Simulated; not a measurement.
# RbFe2As2 (I4/mmm): from the first guess to the electronic structure

Aim: bring RbFe2As2 (I4/mmm) to zero pressure, then compute its bands, density of states and charges.

Program: an electronic-structure code. Level of theory: DFT PBE, scalar-relativistic, plane waves, PAW. These are calculated values, not measurements.

These runs use a low cutoff (300 eV) and a coarse mesh on purpose, to show what cheap settings give: their numbers aren't properties of the material.

**Measured values to compare with.**

RbFe₂As₂ is a metallic superconductor with the tetragonal ThCr₂Si₂-type structure, space group I4/mmm. Four-circle X-ray diffraction at room temperature on a single crystal from arsenic-rich flux gave a = 3.872 ± 0.004 Å and c = 14.46 ± 0.05 Å for the conventional cell, with a composition stoichiometric to within 1–2% [1]. Powder diffraction on a polycrystalline sample gave a = 3.871 Å and c = 14.464 Å [2]. The two cells agree within the single-crystal uncertainties.

At ambient pressure, AC susceptibility of a polycrystalline sample places the superconducting transition at 2.55 ± 0.02 K [3]. Flux-grown single crystals have a transition temperature of 2.5 K [1], and zero resistance was seen below about 2.5 K in self-flux crystals [4]. Pressure lowers the transition: the temperature dependence of the penetration depth, measured by muon-spin rotation on polycrystalline material, gave 2.28 ± 0.01 K at 0.20 GPa, 1.73 ± 0.01 K at 0.60 GPa and 1.21 ± 0.01 K at 1.00 GPa [3]. Earlier muon work at ambient pressure, cited in [3], showed no magnetic order.

Above 140 K, the nuclear quadrupole resonance spectra of a polycrystalline sample are centred near 14.6 MHz for ⁷⁵As and 6.2 MHz for ⁸⁷Rb [2]. Both nuclei have spin 3/2 and occupy sites of fourfold symmetry in I4/mmm, so the asymmetry parameter vanishes and each frequency equals |eQV_zz|/2h. A comparison with a calculated field gradient therefore also depends on the nuclear quadrupole moment Q.

The Sommerfeld coefficient, quoted from earlier work, is about 127 mJ/mol K² [4]. It includes the mass enhancement from electronic correlations, and so lies well above the value implied by a bare band-structure density of states.

Scanning tunnelling microscopy on single crystals at millikelvin temperatures revealed twofold symmetry in the quasiparticle scattering patterns and vortex cores [4], lower than the fourfold symmetry of the tetragonal cell.

Sources

[1] "Quantum criticality in AFe2As2 with A = K, Rb, and Cs suppresses superconductivity" (2015, arXiv:1510.01857)
[2] "Superconductivity emerging from an electronic phase separation in the charge ordered phase of RbFe$_2$As$_2$" (2016, arXiv:1608.04532)
[3] "Superfluid density and superconducting gaps of RbFe_{2}As_{2} as a function of hydrostatic pressure" (2012, arXiv:1209.4753)
[4] "Evidence of nematic order and nodal superconducting gap along [110] direction in RbFe2As2" (2018, arXiv:1803.07304)

The values used for the comparison:

From “Quantum criticality in AFe2As2 with A = K, Rb, and Cs suppresses superconductivity”, 2015, arxiv:1510.01857, for a bulk crystal of RbFe2As2 at 300 K: lattice constant a 3.872 ± 0.004 Å; lattice constant c 14.46 ± 0.05 Å.

How close the calculation comes is told below.

### Step 1. The starting structure

It takes space group I4/mmm (No. 139, tetragonal). The conventional cell has a = 3.872 Å, b = 3.872 Å, c = 14.460 Å, α = 90.00°, β = 90.00°, γ = 90.00°. Rb (site symmetry 4/mmm) is surrounded by 8 As at 3.57 Å and 4 Rb at 3.87 Å and 8 Fe at 4.10 Å. Around Fe (site symmetry -4m2) lie 4 As at 2.35 Å. Around As (site symmetry 4mm) lie 4 Fe at 2.35 Å.

Coordinates:

```
Rb Fe As
1.0
    -1.93600    1.93600    7.23000
     1.93600   -1.93600    7.23000
     1.93600    1.93600   -7.23000
Rb Fe As
1 2 2
Direct
  0.00000 0.00000 0.00000
  0.75000 0.25000 0.50000
  0.25000 0.75000 0.50000
  0.34152 0.34152 0.00000
  0.65848 0.65848 0.00000
```

The moments start at Fe 2.50 μB.

### Step 2. Full relaxation

File input.yaml:

```yaml
crystal:
  lattice:
    - [-1.936, 1.936, 7.23]
    - [1.936, -1.936, 7.23]
    - [1.936, 1.936, -7.23]
  atoms:
    - { symbol: Rb, position: [0.0, 0.0, 0.0] }
    - { symbol: Fe, position: [0.75, 0.25, 0.5], spin: 2.5 }
    - { symbol: Fe, position: [0.25, 0.75, 0.5], spin: 2.5 }
    - { symbol: As, position: [0.34151948, 0.34151948, 0.0] }
    - { symbol: As, position: [0.65848052, 0.65848052, 0.0] }
basis:
  ecutwfc: 300
  ecutrho_ratio: 4
kpoints:
  mp_grid: { grid: [6, 6, 6] }
hamiltonian:
  xc: pbe
scf:
  occupations: { method: gaussian, width: 0.05 }
output:
  forces: true
  stress: true
  eigenvalues: true
  populations: true
magnetization:
  spin_polarized: true
relax:
  f_tol: 0.01
  max_steps: 60
  cell: { stress_tol: 0.04 }
```

The run is started by

```bash
> dft run input.yaml --threads 1 --pin off --max-ram 2560MiB --backend cpu --events-out ev --progress --plain --runs-dir out
```

The program printed:

```text
Warning: basis.ecutwfc = 300 eV is below the records' recommended 420 eV, and the density's cutoff is lower with it unless basis.ecutrho_ratio is high enough to keep the records' density cutoff: compare with a run at a higher cutoff
Warning: basis.ecutrho_ratio = 4 (ecutrho = 1200 eV) is below the records' recommended 1680 eV
Warning: RAYON_NUM_THREADS=1 ignored (pool sized by the plan → 1); use --threads N
basis.fft_grid_basis auto: the FFT boxes are laid along the combinations [[1, 0, 1], [0, 1, 1], [0, 0, 1]] of the cell's own vectors, 3.872, 3.872 and 7.731 Å long. The dense box has 24×24×45 points. Along the cell's own vectors, as sized, it would have 45×45×45, 3.52 times as many. Of the 16 symmetry operations that the crystal satisfies within crystal.symmetry.tolerance (time reversal apart; of a slab, those that keep its plane) the dense box along the cell's own vectors carries 16, and the one as laid loses 12 of those. basis.fft_grid_basis: typed keeps the cell's own vectors: state it where this run's energies or levels are differenced outside the engine with another run's, or held beside a run that keeps those vectors.
Engine: dft, x86_64-unknown-linux-gnu
Pseudopotentials: kind: paw
Pseudopotential: Rb, paw, valence charge 9, recommended cutoff 420 eV (normal), Rb.paw
Pseudopotential: Fe, paw, valence charge 16, recommended cutoff 420 eV (normal), Fe.paw
Pseudopotential: As, paw, valence charge 15, recommended cutoff 420 eV (normal), As.paw
Functional definition: PBE
  parameter kappa = 0.804
  parameter beta = 0.06672455060314922
  exchange = pbe_x(kappa = kappa, mu = beta*pi^2/3)
  correlation = pbe_c(beta = beta)
Crystal: 5 atoms, lattice volume = 108.395 Å³
Basis set: ecut = 300 eV, 1289 PW (Γ), FFT grids on a1+a3, a2+a3, a3, exchange–correlation on 48×48×90 points (8 copies of the dense FFT grid, shifted against one another)
Bands: 46, of which v1, the nominal top of the filled ones, is band 36 counted from 1 (35 counted from 0)
Symmetry: 16 space group operations
Space group: I4/mmm (ITA 139), of the structure as read, at distance tolerance 4.8e-5 Å
Magnetic group: BNS 139.531 (UNI 1191), of the structure as read, at distance tolerance 4.8e-5 Å
k-points: 30 of 216
Non-local potential: Rb, projectors of the file, l = 0: 3, l = 1: 2, l = 2: 2
Non-local potential: Fe, projectors of the file, l = 0: 3, l = 1: 2, l = 2: 3, l = 3: 1
Non-local potential: As, projectors of the file, l = 0: 2, l = 1: 2, l = 2: 3, l = 3: 1
PAW form: soft (Blöchl's): semilocal exchange-correlation on the pseudo side does not see the compensation charge
PAW one-centre angular grid: Rb, 110 points (default); XC on 64 Gauss nodes
PAW one-centre angular grid: Fe, 590 points (default); XC on 64 Gauss nodes
PAW one-centre angular grid: As, 590 points (default); XC on 64 Gauss nodes
Initial density: superposition of atomic densities (chi_scale 0.1, normalization cell, long waves kept (reshape's long-wave potential 0.09 eV rms))
Starting moments: Σ|m| = 5 μB on 2 of 5 sites
Initial wavefunctions: pseudopotential atomic-orbital guess
Functional: x = pbe(κ = 0.804, μ = 0.2195149727645171), c = pbe(β = 0.06672455060314922)
iter 1 solved again at ethr=2.22e-3 eV; its pass at ethr=3.10e-3 eV (dr2=1.57e0 eV) is discarded
SCF iter   1: F=—  HF=-21939.219712 eV  |F-HF|=—  |Δ(HF+E_count)|=         —  Δρ=2.15e-2 (↑1.71e-2 ↓2.15e-2)  dr2=1.60e0  dr2_m=6.76e-2  M=4.550 μB ∫|m|=4.969 μB  β_m=0.30  ethr=2.22e-3  ⟨swp⟩=1.4  Hψ=13178  notcnv=0
Mixer restart at iter 1: flushing history
preconditioner: auto → Kerker (q_TF=auto, 2.543 Å⁻¹)  [metal: Δε(μ)=0.008 eV  Ē_g=8.819 eV  σ=0.050 eV  W_gap=0.09  n_scr=32 (ndim 8)  ℏωp=20.5 eV  f_vac=0.012  D(μ)=5.36/eV (n_scr^D=50)]
spin=Collinear: Kerker preconditioning applied to the charge; magnetization (m = ρ↑ − ρ↓) channel mixes plain (no charge-response kernel on spin).
SCF iter   2: F=—  HF=-21939.450801 eV  |F-HF|=—  |Δ(HF+E_count)|=   2.31e-1  Δρ=1.58e-2 (↑1.49e-2 ↓1.58e-2)  dr2=1.15e0  dr2_m=2.93e-2  M=4.402 μB ∫|m|=4.896 μB  β_m=0.63  ethr=2.22e-3  ⟨swp⟩=2.1  Hψ=3371  notcnv=0
SCF iter   3: F=—  HF=-21940.362812 eV  |F-HF|=—  |Δ(HF+E_count)|=   9.12e-1  Δρ=1.29e-2 (↑7.83e-3 ↓1.29e-2)  dr2=4.77e-1  dr2_m=4.70e-2  M=4.039 μB ∫|m|=4.712 μB  β_m=0.81  ethr=1.62e-3  ⟨swp⟩=2.8  Hψ=4130  notcnv=0  defer=4
SCF iter   4: F=—  HF=-21940.552490 eV  |F-HF|=—  |Δ(HF+E_count)|=   1.90e-1  Δρ=1.48e-2 (↑4.06e-3 ↓1.48e-2)  dr2=4.36e-1  dr2_m=4.31e-2  M=3.604 μB ∫|m|=4.450 μB  β_m=0.50  ethr=6.72e-4  ⟨swp⟩=2.6  Hψ=4204  notcnv=0  defer=257
SCF iter   5: F=—  HF=-21940.645371 eV  |F-HF|=—  |Δ(HF+E_count)|=   9.29e-2  Δρ=1.32e-2 (↑1.32e-2 ↓7.39e-3)  dr2=4.15e-2  dr2_m=9.68e-2  M=3.087 μB ∫|m|=4.084 μB  β_m=0.57  ethr=6.14e-4  ⟨swp⟩=2.2  Hψ=3870  notcnv=0  defer=255
SCF iter   6: F=—  HF=-21941.180079 eV  |F-HF|=—  |Δ(HF+E_count)|=         —  Δρ=4.60e-2 (↑4.60e-2 ↓3.81e-2)  dr2=7.72e-2  dr2_m=1.71e0  M=1.618 μB ∫|m|=2.410 μB  β_m=1.00  ethr=5.84e-5  ⟨swp⟩=2.0  Hψ=5244  notcnv=0  defer=268
Mixer restart at iter 6: flushing history
SCF iter   7: F=—  HF=-21940.982296 eV  |F-HF|=—  |Δ(HF+E_count)|=   1.98e-1  Δρ=1.75e-2 (↑6.51e-3 ↓1.75e-2)  dr2=5.61e-1  dr2_m=3.14e-2  M=1.536 μB ∫|m|=2.162 μB  β_m=0.74  ethr=7.04e-5  ⟨swp⟩=2.5  Hψ=5542  notcnv=0  defer=268
SCF iter   8: F=—  HF=-21941.053031 eV  |F-HF|=—  |Δ(HF+E_count)|=   7.07e-2  Δρ=1.65e-2 (↑1.65e-2 ↓7.86e-3)  dr2=3.66e-1  dr2_m=2.05e-2  M=1.486 μB ∫|m|=2.070 μB  β_m=0.58  ethr=7.04e-5  ⟨swp⟩=3.0  Hψ=6216  notcnv=0  defer=264
SCF iter   9: F=—  HF=-21940.959185 eV  |F-HF|=—  |Δ(HF+E_count)|=   9.38e-2  Δρ=4.68e-3 (↑4.68e-3 ↓2.21e-3)  dr2=1.47e-2  dr2_m=1.01e-2  M=1.473 μB ∫|m|=2.051 μB  β_m=0.79  ethr=7.04e-5  ⟨swp⟩=2.1  Hψ=5467  notcnv=0  defer=300
SCF iter  10: F=—  HF=-21940.953202 eV  |F-HF|=—  |Δ(HF+E_count)|=   5.98e-3  Δρ=2.46e-3 (↑2.46e-3 ↓5.05e-4)  dr2=5.61e-3  dr2_m=1.57e-3  M=1.393 μB ∫|m|=1.955 μB  β_m=0.89  ethr=2.07e-5  ⟨swp⟩=2.0  Hψ=3947  notcnv=0  defer=302
SCF iter  11: F=—  HF=-21940.953266 eV  |F-HF|=—  |Δ(HF+E_count)|=   6.43e-5  Δρ=7.19e-4 (↑7.19e-4 ↓6.11e-4)  dr2=1.99e-3  dr2_m=6.74e-6  M=1.358 μB ∫|m|=1.916 μB  β_m=0.95  ethr=7.90e-6  ⟨swp⟩=2.0  Hψ=3445  notcnv=0  defer=304
SCF iter  12: F=—  HF=-21940.952980 eV  |F-HF|=—  |Δ(HF+E_count)|=   2.86e-4  Δρ=4.62e-4 (↑1.54e-4 ↓4.62e-4)  dr2=5.19e-4  dr2_m=2.72e-5  M=1.356 μB ∫|m|=1.917 μB  β_m=0.93  ethr=2.81e-6  ⟨swp⟩=2.0  Hψ=3480  notcnv=0  defer=304
SCF iter  13: F=—  HF=-21940.953020 eV  |F-HF|=—  |Δ(HF+E_count)|=   3.98e-5  Δρ=5.69e-4 (↑1.32e-4 ↓5.69e-4)  dr2=3.16e-4  dr2_m=1.15e-4  M=1.339 μB ∫|m|=1.901 μB  β_m=0.81  ethr=7.31e-7  ⟨swp⟩=1.6  Hψ=3583  notcnv=0  defer=304
SCF iter  14: F=—  HF=-21940.952995 eV  |F-HF|=—  |Δ(HF+E_count)|=   2.45e-5  Δρ=8.92e-5 (↑8.87e-5 ↓8.92e-5)  dr2=4.26e-6  dr2_m=7.23e-6  M=1.325 μB ∫|m|=1.886 μB  β_m=0.90  ethr=4.45e-7  ⟨swp⟩=2.0  Hψ=3314  notcnv=0  defer=304
SCF iter  15: F=—  HF=-21940.952995 eV  |F-HF|=—  |Δ(HF+E_count)|=   3.46e-7  Δρ=8.44e-5 (↑8.12e-5 ↓8.44e-5)  dr2=4.58e-7  dr2_m=6.73e-6  M=1.320 μB ∫|m|=1.881 μB  β_m=0.95  ethr=6.00e-9  ⟨swp⟩=2.0  Hψ=3708  notcnv=0  defer=304
SCF iter  16: F=—  HF=-21940.952997 eV  |F-HF|=—  |Δ(HF+E_count)|=   1.47e-6  Δρ=4.08e-5 (↑4.08e-5 ↓4.06e-5)  dr2=7.77e-7  dr2_m=1.61e-6  M=1.314 μB ∫|m|=1.875 μB  β_m=0.98  ethr=6.45e-10  ⟨swp⟩=2.1  Hψ=4908  notcnv=0  defer=304
SCF iter  17: F=—  HF=-21940.952997 eV  |F-HF|=—  |Δ(HF+E_count)|=   6.47e-8  Δρ=3.36e-5 (↑2.08e-5 ↓3.36e-5)  dr2=2.64e-7  dr2_m=7.24e-7  M=1.312 μB ∫|m|=1.872 μB  β_m=0.99  ethr=6.45e-10  ⟨swp⟩=2.0  Hψ=4481  notcnv=0  defer=304
SCF iter  18: F=—  HF=-21940.952997 eV  |F-HF|=—  |Δ(HF+E_count)|=   1.90e-7  Δρ=1.71e-5 (↑1.07e-5 ↓1.71e-5)  dr2=7.29e-8  dr2_m=1.87e-7  M=1.307 μB ∫|m|=1.867 μB  β_m=0.98  ethr=3.72e-10  ⟨swp⟩=2.5  Hψ=5016  notcnv=0  defer=304
SCF iter  19: F=—  HF=-21940.952997 eV  |F-HF|=—  |Δ(HF+E_count)|=   2.03e-8  Δρ=2.43e-6 (↑8.90e-7 ↓2.43e-6)  dr2=1.21e-8  dr2_m=1.19e-9  M=1.308 μB ∫|m|=1.869 μB  β_m=0.99  ethr=1.03e-10  ⟨swp⟩=2.0  Hψ=4751  notcnv=0  defer=304
SCF iter  20: F=-21940.952997 eV  HF=-21940.952997 eV  |F-HF|=1.67e-8  |Δ(HF+E_count)|=   3.50e-9  Δρ=2.47e-6 (↑1.16e-6 ↓2.47e-6)  dr2=1.86e-8  dr2_m=4.99e-10  M=1.308 μB ∫|m|=1.869 μB  ethr=1.70e-11  ⟨swp⟩=7.8  Hψ=10118  notcnv=0
SCF 1 converged in 20 iterations: F = -21940.952997 eV  dr2 = 1.86e-8
relax step   1: F+E_penalty+E_count = -21940.95299687 eV  Δ(F+E_penalty+E_count) = +0.000e0 eV  max|allowed force component| = 3.024e-2 eV/Å  Δτ_max = 0.0000 Å  P = -2.069 GPa  Ω = 108.395 Å³  (20 SCF iters, dr2 threshold 1.00e-7 eV, accepted)
[... from here on, the SCF cycles and remarks between the steps are left out, and one step in 5 is shown ...]
relax step   2: F+E_penalty+E_count = -21941.20040649 eV  Δ(F+E_penalty+E_count) = -2.474e-1 eV  max|allowed force component| = 5.492e-2 eV/Å  Δτ_max = 0.0258 Å  P = +1.785 GPa  Ω = 105.268 Å³  energy of the carried Pulay correction = +2.387e-1 eV  (9 SCF iters, dr2 threshold 5.00e-7 eV, accepted)
relax step   5: F+E_penalty+E_count = -21941.10010927 eV  Δ(F+E_penalty+E_count) = -1.339e-3 eV  max|allowed force component| = 2.004e-3 eV/Å  Δτ_max = 0.0039 Å  P = -0.004 GPa  Ω = 106.667 Å³  energy of the carried Pulay correction = +1.310e-1 eV  (9 SCF iters, dr2 threshold 4.14e-8 eV, accepted)
relax step  10: F+E_penalty+E_count = -21941.00505075 eV  Δ(F+E_penalty+E_count) = +1.158e-1 eV  max|allowed force component| = 6.744e-3 eV/Å  Δτ_max = 0.0000 Å  P = -0.665 GPa  Ω = 104.942 Å³  stress off target by 1.23e0 GPa  SCF on the basis re-selected at this cell (its energy is not comparable with the rows above)  (14 SCF iters)
relax step  15: F+E_penalty+E_count = -21941.05509508 eV  Δ(F+E_penalty+E_count) = -3.383e-2 eV  max|allowed force component| = 3.176e-2 eV/Å  Δτ_max = 0.0065 Å  P = +0.114 GPa  Ω = 103.426 Å³  energy of the carried Pulay correction = +3.128e-2 eV  (8 SCF iters, dr2 threshold 5.00e-7 eV, accepted)
relax step  20: F+E_penalty+E_count = -21941.02437495 eV  Δ(F+E_penalty+E_count) = +1.381e-3 eV  max|allowed force component| = 1.233e-2 eV/Å  Δτ_max = 0.0015 Å  P = +0.061 GPa  Ω = 103.702 Å³  energy of the carried Pulay correction = -2.372e-3 eV  (7 SCF iters, dr2 threshold 5.00e-7 eV, accepted)
relax step  25: F+E_penalty+E_count = -21941.02801760 eV  Δ(F+E_penalty+E_count) = +4.682e-3 eV  max|allowed force component| = 1.011e-3 eV/Å  Δτ_max = 0.0000 Å  P = -0.020 GPa  Ω = 103.837 Å³  energy of the carried Pulay correction = -4.976e-3 eV  (7 SCF iters, dr2 threshold 2.60e-7 eV, accepted)
relax step  30: F+E_penalty+E_count = -21941.03181158 eV  Δ(F+E_penalty+E_count) = -9.883e-3 eV  max|allowed force component| = 9.867e-4 eV/Å  Δτ_max = 0.0000 Å  P = +0.039 GPa  Ω = 103.873 Å³  stress off target by 1.88e-1 GPa  SCF on the basis re-selected at this cell (its energy is not comparable with the rows above)  (11 SCF iters)
relax step  35: F+E_penalty+E_count = -21941.03290273 eV  Δ(F+E_penalty+E_count) = +3.443e-3 eV  max|allowed force component| = 3.017e-6 eV/Å  Δτ_max = 0.0003 Å  P = +0.000 GPa  Ω = 103.975 Å³  energy of the carried Pulay correction = -3.471e-3 eV  (8 SCF iters, dr2 threshold 2.92e-8 eV, accepted)
relax step  40: F+E_penalty+E_count = -21941.03578175 eV  Δ(F+E_penalty+E_count) = -2.935e-3 eV  max|allowed force component| = 1.873e-4 eV/Å  Δτ_max = 0.0000 Å  P = +0.007 GPa  Ω = 104.026 Å³  stress off target by 4.33e-2 GPa  SCF on the basis re-selected at this cell (its energy is not comparable with the rows above)  (10 SCF iters)
relax step  42: F+E_penalty+E_count = -21941.03691583 eV  Δ(F+E_penalty+E_count) = -2.096e-3 eV  max|allowed force component| = 5.014e-4 eV/Å  Δτ_max = 0.0000 Å  P = +0.002 GPa  Ω = 104.036 Å³  stress off target by 2.50e-2 GPa  SCF on the basis re-selected at this cell (its energy is not comparable with the rows above)  (10 SCF iters)
[... 1 line left out ...]
an SCF from antiferromagnetic starting moments (0.00, -2.50, 2.50, 0.00, 0.00 Bohr magnetons, atom by atom) was not made, so that it is not known whether that order lies lower: the deck asks for what bars it, or types moments that do (magnetization.spin_polarized, in the input reference, names some of the keys), or the run goes by scf.lower_state_search: light, the default, which as a rule tries one only behind a close that has lost an order of both signs, or on which an open d or half-filled 4f shell of a PAW file has lost a moment that was set nearer to Hund's than to what is left; or, under a Hubbard U, one that names an f shell that the input leaves bare beside given moments, or a larger moment for a shell of low spin that is given one. standard, with a start from the atoms, tries one behind each close (in a relaxation, ahead of its steps or at their end). To set out from that order, type those moments (crystal.atoms[].spin; where shells were raised to Hund's moment, beside crystal.symmetry.detect: false) under scf.lower_state_search: light. The bands of the close that named these starting moments, or of the one ahead of a search that led to it (under cold or Methfessel-Paxton smearing those of the Gaussian ahead of it) read a cost of +6.23 meV for the turn to them, carried on from a small turn (+6.23 by the pairs of d shells alone)
SCF converged after 10 iterations
Magnetization: 1.8408 μB (36.4204 up, 34.5796 down)
Absolute magnetization: 2.5485 μB (∫|ρ↑−ρ↓|, with the PAW one-centre terms)
Spin contamination: 0.1002 ħ² per cell (⟨S²⟩ above its minimum at these occupations)
Per-site moments (μB) at R_I (Å): [(-0.013728804877046072, 1.4470027246102726), (1.0591791315692787, 0.9695756667232655), (1.059179131569279, 0.9695756667232655), (-0.07474281619103293, 0.9695756667232657), (-0.07474281619103304, 0.9695756667232655)]
Free energy (F): -21941.036916 eV
Harris-Foulkes:  -21941.036916 eV  (|F-HF|=3.64e-12)
Internal energy: -21941.028832 eV  (E = F + TS)
E sigma→0 (E₀):  -21941.032874 eV
Entropy (-TS):   -0.008084 eV (-1.617 meV/atom)
Fermi energy:    10.549395 eV
--- Per-component energies (eV) ---
  E_band       = -1169.693328
  E_kinetic    = 1108.306285
  E_local      = -13816.823729  (includes V_loc(G=0)·N_el)
  E_nonlocal   = -710.265260
  E_hartree    = 6530.196479
  E_xc         = -526.202809
  E_vxc        = -600.992664  (∫ρ·V_xc dr)
  E_paw        = -9039.835557  (= ΣΔE_a)
  E_vpaw       = -210.317615  (= ΣTr[D̂ρ^β])
  E_aug_tail   = 0.006574  (compensation charges beyond the density's cutoff)
  E_ewald      = -5486.410815
  E_smearing   = -0.008084  (= −TS)
  E_closure    = -0.000000  (closes the sum)
  Σ components = -21941.036916   (vs F -21941.036916, Δ=0.00e0)
--- Forces (eV/Å), atoms counted from 1 ---
  atom   1  Rb    -0.00000000     0.00000000     0.00000000
  atom   2  Fe    -0.00000000    -0.00000000     0.00000000
  atom   3  Fe     0.00000000    -0.00000000     0.00000000
  atom   4  As     0.00000000     0.00000000     0.00050135
  atom   5  As     0.00000000     0.00000000    -0.00050135
  max |Σ_I F_I| component: 7.32e-18 eV/Å
--- Stress (GPa, compression-positive) ---
       -0.009357       0.000000       0.000000
        0.000000      -0.009357       0.000000
       -0.000000       0.000000       0.025020
  P = ⅓ Tr σ = 0.0021 GPa (0.021 kbar)
--- Band table (eV; the first three rows and the last of 60) ---
[... 4 lines left out ...]
--- Relaxed structure (28 steps of the walk, 28 accepted, 14 SCFs on fresh bases) ---
  F+E_penalty+E_count = -21941.03691583 eV   max|allowed force component| = 5.014e-4 eV/Å   (the final SCF, on the basis selected at the relaxed cell)
  cell:  # Å, volume = 104.0358 Å³
    - [-1.8609550203504701, 1.8609550203504701, 7.51019146221688]
    - [1.8609550203504701, -1.8609550203504701, 7.51019146221688]
    - [1.8609550203504701, 1.8609550203504701, -7.51019146221688]
  atoms:
    - { symbol: Rb, position: [1.5642578024535853e-19, 1.5642578024535908e-19, 5.909623589007664e-34] }
    - { symbol: Fe, position: [0.75, 0.24999999999999997, 0.5] }
    - { symbol: Fe, position: [0.24999999999999997, 0.75, 0.5] }
    - { symbol: As, position: [0.3455926888210773, 0.3455926888210773, -2.199704797349079e-34] }
    - { symbol: As, position: [0.6544073111789226, 0.6544073111789226, -1.9508673677479264e-34] }
--- Löwdin populations: 5 sites ---
  site symbol       q [e]    m [muB]
     0     Rb      8.2545    -0.0137
     1     Fe     15.6272     1.1094
     2     Fe     15.6272     1.1094
     3     As     15.4905    -0.1632
     4     As     15.4905    -0.1632
  spilling = 0.007182 (of n_electrons = 71.000000)
```

Wall time 6.4 min (1 thread of Intel Xeon Platinum 8488C (Sapphire Rapids), shared host); peak memory 0.53 GiB.

The relaxation, one step in 2:

```tsv
step	energy from step 1 (meV/atom)	largest force component (eV/Å)	pressure (GPa)	volume (Å³/atom)
1	0.0	0.030	-2.07	21.679
3	-29.1	0.037	0.10	21.337
5	-29.4	0.002	0.00	21.333
7	-31.6	0.019	-0.03	21.016
9	-33.6	0.003	-0.02	20.988
11	-26.5	0.061	-0.20	20.775
13	-26.6	0.008	-0.01	20.777
15	-20.4	0.032	0.11	20.685
17	-15.6	0.004	-0.04	20.748
19	-14.6	0.002	0.00	20.741
21	-13.8	0.000	0.00	20.747
23	-14.4	0.003	0.00	20.758
25	-15.0	0.001	-0.02	20.767
27	-14.9	0.003	0.09	20.759
29	-13.8	0.000	0.00	20.775
31	-15.2	0.001	0.02	20.780
33	-16.1	0.000	0.01	20.787
35	-16.0	0.000	0.00	20.795
37	-16.0	0.000	0.00	20.801
39	-16.0	0.000	0.00	20.805
41	-16.4	0.000	0.00	20.807
42	-16.8	0.001	0.00	20.807
```

Step 1 is the start. Steps 6, 10, 14, 19, 22, 24, 26, 30, 32, 34, 36, 38, 40 repeat a cell on a basis chosen anew, so the energy can jump there without a move. Step 42 repeats the geometry before it on a plane-wave basis chosen anew for the final cell, which shifts the energy by -0.4 meV/atom. The run keeps the 16 symmetry operations that it found, so it can't reach a distortion that breaks them.

Read off: volume 20.807 Å³/atom, pressure 0.00 GPa, a metal on this mesh, moments in the atoms' spheres Fe 1.06; As -0.07 μB.

### Step 3. The cell, before and after

The cell before and after:

| cell as typed | before | after | change |
| --- | --- | --- | --- |
| a (Å) | 7.731 | 7.958 | +2.9 % |
| b (Å) | 7.731 | 7.958 | +2.9 % |
| c (Å) | 7.731 | 7.958 | +2.9 % |
| α (°) | 151.00 | 152.95 | +1.96° |
| β (°) | 151.00 | 152.95 | +1.96° |
| γ (°) | 41.48 | 38.62 | -2.86° |
| volume (Å³/atom) | 21.679 | 20.807 | -4.0 % |
| shortest distance (Å) | 2.345 | 2.350 | +0.2 % |
| space group | I4/mmm | I4/mmm | same |

(Continued in part 2 of 2.)
